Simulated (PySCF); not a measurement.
# Am⁷⁴⁺, Cm⁷⁵⁺: ionisation energies with spin-orbit coupling

Aim: the ionisation energy of these ions from differences of total energies, at each level of theory, and how far each lands from the tabulated value where there is one.

Method: two-component X2C-1e, generalised determinants. Code: PySCF 2.14.0.

**1. Starting point**

* Elements: americium (Z = 95), curium (Z = 96)
* Basis: one for each species, given in its step
* Hamiltonian: two-component X2C-1e, Gaussian nucleus, no Breit or QED terms; spin-orbit coupling, run by run: off; screened by Boettger's factors
* Core shells frozen in the correlated runs: [Ne] (for Am⁷⁴⁺)
* State 1: Am⁷⁴⁺: [Ar] 3d3; 3d3/2 filled at m_j = -1/2, +1/2, +3/2
* State 2: Cm⁷⁵⁺: [Ar] 3d3; 3d3/2 filled at m_j = -1/2, +1/2, +3/2
* Needed too, but not shown: Am⁷⁵⁺ [Ar] 3d2 (3F), Cm⁷⁶⁺ [Ar] 3d2 (3F)
* Methods: GHF, GMP2

Outer shells as boxes (Hund's rule):

Am74+ [Ar] 3d3
```
[Ar] core
3d [↑ ][↑ ][↑ ][  ][  ]
```

Cm75+ [Ar] 3d3
```
[Ar] core
3d [↑ ][↑ ][↑ ][  ][  ]
```

All steps ran in one process of a driver on top of PySCF, which takes the settings above as its task.

It was started by

```bash
$ OMP_NUM_THREADS=1 python sorun2.py TASK.json OUT
```

The integrals over 115 functions and the set-up took 0.68 s of CPU time.

**2. Am⁷⁴⁺**

Basis: an even-tempered Gaussian basis (15 s from 28 bohr⁻², ratio 2.8; 13 p from 37 bohr⁻², ratio 2.8; 8 d from 37 bohr⁻², ratio 2.8; 3 f from 120 bohr⁻², ratio 3).

GHF (spin-free):

The log of the run:

```text
cycle= 1 E= -24001.0363166122  delta_E= -2.4e+04  |FDS-SDF|= 0.315
cycle= 2 E= -24001.0568778465  delta_E= -0.0206  |FDS-SDF|= 0.01
cycle= 3 E= -24001.0569130035  delta_E= -3.52e-05  |FDS-SDF|= 0.000744
cycle= 4 E= -24001.0569130857  delta_E= -8.22e-08  |FDS-SDF|= 2.2e-05
cycle= 5 E= -24001.0569130860  delta_E= -2.33e-10  |FDS-SDF|= 8.77e-07
```

Time after the integrals: 4.3 s (1 thread of Intel Xeon Platinum 8375C at 2.90GHz, shared host).

Occupied spinors (without spin-orbit coupling the j labels only name the start):

```
spinor shell  electrons  mean energy (eV)  weight of the nominal j  rms radius (bohr)
       1s1/2          2         -131923.1                    1.000             0.0145
       2s1/2          2          -29942.9                    1.000             0.0585
       2p1/2          2          -25740.2                    0.667             0.0558
       2p3/2          4          -25726.8                    0.833             0.0557
       3s1/2          2          -11497.7                    1.000              0.145
       3p1/2          2          -10292.5                    0.667              0.149
       3p3/2          4          -10276.4                    0.833              0.149
       3d3/2          3           -9452.8                    0.600              0.133
```

M_J = 3/2, ⟨J²⟩ = 6.750, ⟨L²⟩ = 12.000, ⟨S²⟩ = 3.750.

GMP2 (spin-free):

No log was kept for this step.

It took 2.2 s on 1 thread of Intel Xeon Platinum 8375C at 2.90GHz, shared host, the integrals not counted.

With 11 electrons correlated and 72 very high virtual spinors dropped, the MP2 correlation energy is -0.45541 hartree. Largest pairs: 3p3/2-3p3/2 -0.1227, 3d3/2-3p3/2 -0.0995, 3p1/2-3p3/2 -0.0799, 3d3/2-3p1/2 -0.0450, 3p3/2-3s1/2 -0.0329.

GHF (screened spin-orbit):

The log of the run:

```text
cycle= 1 E= -24117.5527943624  delta_E= -2.41e+04  |FDS-SDF|= 0.99
cycle= 2 E= -24117.6112418951  delta_E= -0.0584  |FDS-SDF|= 0.0295
cycle= 3 E= -24117.6125115329  delta_E= -0.00127  |FDS-SDF|= 0.0117
cycle= 4 E= -24117.6128912012  delta_E= -0.00038  |FDS-SDF|= 0.00188
cycle= 5 E= -24117.6129012461  delta_E= -1e-05  |FDS-SDF|= 0.000149
cycle= 6 E= -24117.6129012977  delta_E= -5.16e-08  |FDS-SDF|= 2.08e-05
cycle= 7 E= -24117.6129012987  delta_E= -1e-09  |FDS-SDF|= 4.64e-07
```

It took 13 s on 1 thread of Intel Xeon Platinum 8375C at 2.90GHz, shared host, the integrals not counted.

Occupied spinors:

```
spinor shell  electrons  mean energy (eV)  weight of the nominal j  rms radius (bohr)
       1s1/2          2         -131817.2                    1.000             0.0145
       2s1/2          2          -29904.0                    1.000             0.0585
       2p1/2          2          -29110.9                    1.000             0.0489
       2p3/2          4          -24541.2                    1.000             0.0585
       3s1/2          2          -11485.3                    1.000              0.145
       3p1/2          2          -11175.8                    1.000              0.137
       3p3/2          4           -9955.6                    1.000              0.155
       3d3/2          3           -9579.5                    1.000              0.131
```

M_J = 3/2, ⟨J²⟩ = 3.752, ⟨L²⟩ = 7.532, ⟨S²⟩ = 2.163.

GMP2 (screened spin-orbit):

The driver printed no log here.

It took 0.42 s on 1 thread of Intel Xeon Platinum 8375C at 2.90GHz, shared host, the integrals not counted.

With 11 electrons correlated and 72 very high virtual spinors dropped, the MP2 correlation energy is -0.50989 hartree. Largest pairs: 3p3/2-3p3/2 -0.1832, 3d3/2-3p3/2 -0.0972, 3p1/2-3p3/2 -0.0578, 3d3/2-3d3/2 -0.0430, 3p3/2-3s1/2 -0.0331.

**3. Cm⁷⁵⁺: the ladder of methods**

Basis: an even-tempered Gaussian basis (15 s from 29 bohr⁻², ratio 2.8; 13 p from 38 bohr⁻², ratio 2.8; 8 d from 38 bohr⁻², ratio 2.8; 3 f from 120 bohr⁻², ratio 3).

GHF (spin-free):

The log of the run:

```text
cycle= 1 E= -24604.8012505648  delta_E= -2.46e+04  |FDS-SDF|= 0.321
cycle= 2 E= -24604.8219253329  delta_E= -0.0207  |FDS-SDF|= 0.0102
cycle= 3 E= -24604.8219599444  delta_E= -3.46e-05  |FDS-SDF|= 0.000746
cycle= 4 E= -24604.8219600237  delta_E= -7.93e-08  |FDS-SDF|= 2.13e-05
cycle= 5 E= -24604.8219600239  delta_E= -2.04e-10  |FDS-SDF|= 8.24e-07
```

It took 6.1 s on 1 thread of Intel Xeon Platinum 8375C at 2.90GHz, shared host, the integrals not counted.

Occupied spinors (without spin-orbit coupling the j labels only name the start):

```
spinor shell  electrons  mean energy (eV)  weight of the nominal j  rms radius (bohr)
       1s1/2          2         -135346.3                    1.000             0.0143
       2s1/2          2          -30802.9                    1.000             0.0575
       2p1/2          2          -26392.1                    0.667             0.0550
       2p3/2          4          -26378.5                    0.833             0.0550
       3s1/2          2          -11828.8                    1.000              0.143
       3p1/2          2          -10566.6                    0.667              0.147
       3p3/2          4          -10550.2                    0.833              0.147
       3d3/2          3           -9698.9                    0.600              0.131
```

M_J = 3/2, ⟨J²⟩ = 6.750, ⟨L²⟩ = 12.000, ⟨S²⟩ = 3.750.

GMP2 (spin-free):

This step left no log, only its results.

Time after the integrals: 3.3 s (1 thread of Intel Xeon Platinum 8375C at 2.90GHz, shared host).

With 11 electrons correlated and 72 very high virtual spinors dropped, the MP2 correlation energy is -0.45744 hartree. Largest pairs: 3p3/2-3p3/2 -0.1227, 3d3/2-3p3/2 -0.1003, 3p1/2-3p3/2 -0.0800, 3d3/2-3p1/2 -0.0454, 3p3/2-3s1/2 -0.0332.

GHF (screened spin-orbit):

The log of the run:

```text
cycle= 1 E= -24729.9777437463  delta_E= -2.47e+04  |FDS-SDF|= 1.03
cycle= 2 E= -24730.0382389113  delta_E= -0.0605  |FDS-SDF|= 0.0298
cycle= 3 E= -24730.0394463976  delta_E= -0.00121  |FDS-SDF|= 0.0114
cycle= 4 E= -24730.0397873951  delta_E= -0.000341  |FDS-SDF|= 0.0019
cycle= 5 E= -24730.0397972120  delta_E= -9.82e-06  |FDS-SDF|= 0.000137
cycle= 6 E= -24730.0397972536  delta_E= -4.16e-08  |FDS-SDF|= 1.8e-05
cycle= 7 E= -24730.0397972543  delta_E= -7.28e-10  |FDS-SDF|= 3.13e-07
```

Time after the integrals: 16 s (1 thread of Intel Xeon Platinum 8375C at 2.90GHz, shared host).

Occupied spinors:

```
spinor shell  electrons  mean energy (eV)  weight of the nominal j  rms radius (bohr)
       1s1/2          2         -135233.3                    1.000             0.0143
       2s1/2          2          -30761.6                    1.000             0.0576
       2p1/2          2          -29953.6                    1.000             0.0480
       2p3/2          4          -25137.3                    1.000             0.0578
       3s1/2          2          -11815.6                    1.000              0.143
       3p1/2          2          -11500.8                    1.000              0.134
       3p3/2          4          -10213.8                    1.000              0.153
       3d3/2          3           -9832.4                    1.000              0.129
```

M_J = 3/2, ⟨J²⟩ = 3.752, ⟨L²⟩ = 7.537, ⟨S²⟩ = 2.172.

GMP2 (screened spin-orbit):

This step left no log, only its results.

It took 0.45 s on 1 thread of Intel Xeon Platinum 8375C at 2.90GHz, shared host, the integrals not counted.

With 11 electrons correlated and 72 very high virtual spinors dropped, the MP2 correlation energy is -0.51181 hartree. Largest pairs: 3p3/2-3p3/2 -0.1835, 3d3/2-3p3/2 -0.0979, 3p1/2-3p3/2 -0.0578, 3d3/2-3d3/2 -0.0430, 3p3/2-3s1/2 -0.0335.

**4. The energy differences**

Ionisation energy: Am⁷⁴⁺ [Ar] 3d3 [3d3/2^3, M_J = 3/2] → Am⁷⁵⁺ [Ar] 3d2 [3d3/2^2, M_J = 2].

```
                    method  value (eV)  less the reference (eV)
           GHF (spin-free)      9446.4                   -113.6
          GMP2 (spin-free)      9446.2                   -113.8
 GHF (screened spin-orbit)      9571.2                    +11.2
GMP2 (screened spin-orbit)      9572.0                    +12.0
```

Reference: 9560 ± 90 eV (theoretical estimate listed by NIST; NIST Atomic Spectra Database, ionization energies). For this ion Breit and QED terms and the two-electron picture change, all absent here, are large against electron correlation. The spin-free rows have the spin-orbit operator switched off.

Ionisation energy: Cm⁷⁵⁺ [Ar] 3d3 [3d3/2^3, M_J = 3/2] → Cm⁷⁶⁺ [Ar] 3d2 [3d3/2^2, M_J = 2].

| method | value (eV) | less the reference (eV) |
| --- | --- | --- |
| GHF (spin-free) | 9692.4 | -127.6 |
| GMP2 (spin-free) | 9692.2 | -127.8 |
| GHF (screened spin-orbit) | 9824.0 | +4.0 |
| GMP2 (screened spin-orbit) | 9824.9 | +4.9 |

Reference: 9820 ± 100 eV (theoretical estimate listed by NIST; NIST Atomic Spectra Database, ionization energies). For this ion Breit and QED terms and the two-electron picture change, all absent here, are large against electron correlation. The spin-free rows have the spin-orbit operator switched off.

The differences also use runs on Am⁷⁵⁺ [Ar] 3d2 (3F), Cm⁷⁶⁺ [Ar] 3d2 (3F), which are not shown here.

**5. Results**

| quantity | value |
| --- | --- |
| ionisation energy, Am⁷⁴⁺ | GHF (spin-free) 9446.4, GMP2 (screened spin-orbit) 9572.0 eV; reference 9560 ± 90 |
| ionisation energy, Cm⁷⁵⁺ | GHF (spin-free) 9692.4, GMP2 (screened spin-orbit) 9824.9 eV; reference 9820 ± 100 |

**Reading.** For the first difference the methods span 125.85 eV, from GMP2 (spin-free) (9446.2) to GMP2 (screened spin-orbit) (9572.0). The reference is uncertain or not like for like (spin-orbit coupling or other relativistic terms), so no ranking of close methods is drawn. Spin-orbit coupling moves the first difference by +125.853 eV at GMP2. All values hold for this basis alone; no basis-set limit was taken.
